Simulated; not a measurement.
**HfO2: H on a O site**

Aim: put H on a O site into a supercell of HfO2 (Fm-3m host), relax it, and see where its spin, its levels and any extra charge sit.

Program: an electronic-structure code. Level of theory: DFT PBE, scalar-relativistic, plane waves, PAW. These are calculated values, not measurements.

### Step 1. The system as given

It takes space group Fm-3m (No. 225, cubic). The conventional cell has a = 5.115 Å, b = 5.115 Å, c = 5.115 Å, α = 90.00°, β = 90.00°, γ = 90.00°. Around Hf (site symmetry m-3m) lie 8 O at 2.21 Å. O (site symmetry -43m) has 4 Hf at 2.21 Å in its first shell of neighbours.

Coordinates:

```cif
data_structure
_symmetry_space_group_name_H-M 'P 1'
_symmetry_Int_Tables_number 1
_cell_length_a 7.2337
_cell_length_b 7.2337
_cell_length_c 9.5693
_cell_angle_alpha 79.107
_cell_angle_beta 67.792
_cell_angle_gamma 60.000
_cell_volume 401.47
loop_
_atom_site_label
_atom_site_type_symbol
_atom_site_fract_x
_atom_site_fract_y
_atom_site_fract_z
_atom_site_occupancy
Hf1 Hf 0.00000 0.00000 0.00000 1
Hf2 Hf 0.66667 0.33333 0.33333 1
Hf3 Hf 0.33333 0.66667 0.66667 1
Hf4 Hf 0.50000 0.50000 0.00000 1
Hf5 Hf 0.16667 0.83333 0.33333 1
Hf6 Hf 0.83333 0.16667 0.66667 1
Hf7 Hf 0.00000 0.50000 0.00000 1
Hf8 Hf 0.66667 0.83333 0.33333 1
Hf9 Hf 0.33333 0.16667 0.66667 1
Hf10 Hf 0.50000 0.00000 0.00000 1
Hf11 Hf 0.16667 0.33333 0.33333 1
Hf12 Hf 0.83333 0.66667 0.66667 1
O1 O 0.79167 0.33333 0.08333 1
O2 O 0.45833 0.66667 0.41667 1
O3 O 0.12500 0.00000 0.75000 1
O4 O 0.29167 0.83333 0.08333 1
O5 O 0.95833 0.16667 0.41667 1
O6 O 0.62500 0.50000 0.75000 1
O7 O 0.79167 0.83333 0.08333 1
O8 O 0.45833 0.16667 0.41667 1
O9 O 0.12500 0.50000 0.75000 1
O10 O 0.29167 0.33333 0.08333 1
O11 O 0.95833 0.66667 0.41667 1
O12 O 0.62500 0.00000 0.75000 1
O13 O 0.37500 0.00000 0.25000 1
O14 O 0.04167 0.33333 0.58333 1
O15 O 0.70833 0.66667 0.91667 1
O16 O 0.87500 0.50000 0.25000 1
O17 O 0.54167 0.83333 0.58333 1
O18 O 0.20833 0.16667 0.91667 1
O19 O 0.37500 0.50000 0.25000 1
O20 O 0.04167 0.83333 0.58333 1
O21 O 0.70833 0.16667 0.91667 1
O22 O 0.87500 0.00000 0.25000 1
O23 O 0.54167 0.33333 0.58333 1
O24 O 0.20833 0.66667 0.91667 1
```

The runs take a perfect supercell of 36 atoms; the defect goes to fractional position (0.792, 0.333, 0.083).

### Step 2. The perfect supercell

input.yaml reads:

```yaml
crystal:
  lattice:
    - [-5.115, 5.115, 0.0]
    - [0.0, 5.115, 5.115]
    - [2.5575, 7.6725, -5.115]
  atoms:
    - { symbol: Hf, position: [0.0, 0.0, 0.0] }
    - { symbol: Hf, position: [0.666667, 0.333333, 0.333333] }
    - { symbol: Hf, position: [0.333333, 0.666667, 0.666667] }
    - { symbol: Hf, position: [0.5, 0.5, 0.0] }
    - { symbol: Hf, position: [0.166667, 0.833333, 0.333333] }
    - { symbol: Hf, position: [0.833333, 0.166667, 0.666667] }
    - { symbol: Hf, position: [0.0, 0.5, 0.0] }
    - { symbol: Hf, position: [0.666667, 0.833333, 0.333333] }
    - { symbol: Hf, position: [0.333333, 0.166667, 0.666667] }
    - { symbol: Hf, position: [0.5, 0.0, 0.0] }
    - { symbol: Hf, position: [0.166667, 0.333333, 0.333333] }
    - { symbol: Hf, position: [0.833333, 0.666667, 0.666667] }
    - { symbol: O, position: [0.791667, 0.333333, 0.083333] }
    - { symbol: O, position: [0.458333, 0.666667, 0.416667] }
    - { symbol: O, position: [0.125, 0.0, 0.75] }
    - { symbol: O, position: [0.291667, 0.833333, 0.083333] }
    - { symbol: O, position: [0.958333, 0.166667, 0.416667] }
    - { symbol: O, position: [0.625, 0.5, 0.75] }
    - { symbol: O, position: [0.791667, 0.833333, 0.083333] }
    - { symbol: O, position: [0.458333, 0.166667, 0.416667] }
    - { symbol: O, position: [0.125, 0.5, 0.75] }
    - { symbol: O, position: [0.291667, 0.333333, 0.083333] }
    - { symbol: O, position: [0.958333, 0.666667, 0.416667] }
    - { symbol: O, position: [0.625, 0.0, 0.75] }
    - { symbol: O, position: [0.375, 0.0, 0.25] }
    - { symbol: O, position: [0.041667, 0.333333, 0.583333] }
    - { symbol: O, position: [0.708333, 0.666667, 0.916667] }
    - { symbol: O, position: [0.875, 0.5, 0.25] }
    - { symbol: O, position: [0.541667, 0.833333, 0.583333] }
    - { symbol: O, position: [0.208333, 0.166667, 0.916667] }
    - { symbol: O, position: [0.375, 0.5, 0.25] }
    - { symbol: O, position: [0.041667, 0.833333, 0.583333] }
    - { symbol: O, position: [0.708333, 0.166667, 0.916667] }
    - { symbol: O, position: [0.875, 0.0, 0.25] }
    - { symbol: O, position: [0.541667, 0.333333, 0.583333] }
    - { symbol: O, position: [0.208333, 0.666667, 0.916667] }
basis:
  ecutwfc: 420
  fft_grid_basis: typed
kpoints:
  mp_grid: { grid: [2, 2, 2] }
hamiltonian:
  xc: pbe
  pseudopotentials: { kind: paw }
scf:
  occupations: { method: gaussian, width: 0.05 }
output:
  forces: true
  stress: false
  eigenvalues: true
  bader: false
  write_density: true
  volumetric_format: npy
```

Command:

```bash
> dft run input.yaml --threads 4 --pin off --max-ram 10240MiB --backend cpu --events-out ev --progress --plain --runs-dir out
```

Output, shortened:

```text
Warning: the atoms were moved onto the symmetric positions of the space group found under crystal.symmetry.tolerance 1.0e-5 (fractional; no operation is sought that the atoms, as they stand in a round, miss by more than twice it, and no atom is moved by as much as it), and the run uses [...]
Warning: RAYON_NUM_THREADS=4 ignored (pool sized by the plan → 4); use --threads N
[...]
Pseudopotentials: kind: paw
Pseudopotential: Hf, paw, valence charge 26, recommended cutoff 420 eV (normal), Hf.paw
Pseudopotential: O, paw, valence charge 6, recommended cutoff 420 eV (normal), O.paw
Functional definition: PBE
[...]
Crystal: 36 atoms, lattice volume = 401.475 Å³
Basis set: ecut = 420 eV, 7857 PW (Γ), exchange–correlation on 100×100×128 points (8 copies of the dense FFT grid, shifted against one another)
[...]
SCF iter   1: F=—  HF=-202336.879085 eV  |F-HF|=—  |Δ(HF+E_count)|=         —  Δρ=2.33e-3  dr2=1.57e-2  ethr=1.77e-3  ⟨swp⟩=5.3  Hψ=5219  notcnv=0  defer=58
[...]
SCF iter   7: F=-202336.888793 eV  HF=-202336.888793 eV  |F-HF|=2.94e-8  |Δ(HF+E_count)|=   2.90e-6  Δρ=3.38e-6  dr2=2.23e-8  ethr=2.19e-11  ⟨swp⟩=7.8  Hψ=7944  notcnv=0
[...]
SCF converged after 7 iterations
Free energy (F): -202336.888793 eV
[...]
E sigma→0 (E₀):  -202336.888793 eV
Fermi energy:    17.385146 eV
[...]
--- Forces (eV/Å), atoms counted from 1 ---
  atom   1  Hf    -0.00000000     0.00000000     0.00000000
  atom   2  Hf    -0.00000000     0.00000000     0.00000000
  atom   3  Hf     0.00000000    -0.00000000     0.00000000
  atom   4  Hf    -0.00000000    -0.00000000     0.00000000
  atom   5  Hf     0.00000000    -0.00000000     0.00000000
  atom   6  Hf    -0.00000000     0.00000000     0.00000000
  atom   7  Hf    -0.00000000     0.00000000     0.00000000
  atom   8  Hf    -0.00000000     0.00000000     0.00000000
[...]
--- Band table (eV; the first three rows and the last of 6) ---
[...]
```

Wall time 15 s (4 threads of Arm Neoverse V1, shared host); peak memory 2.2 GiB.

(Part 1 of 4 ends here.)
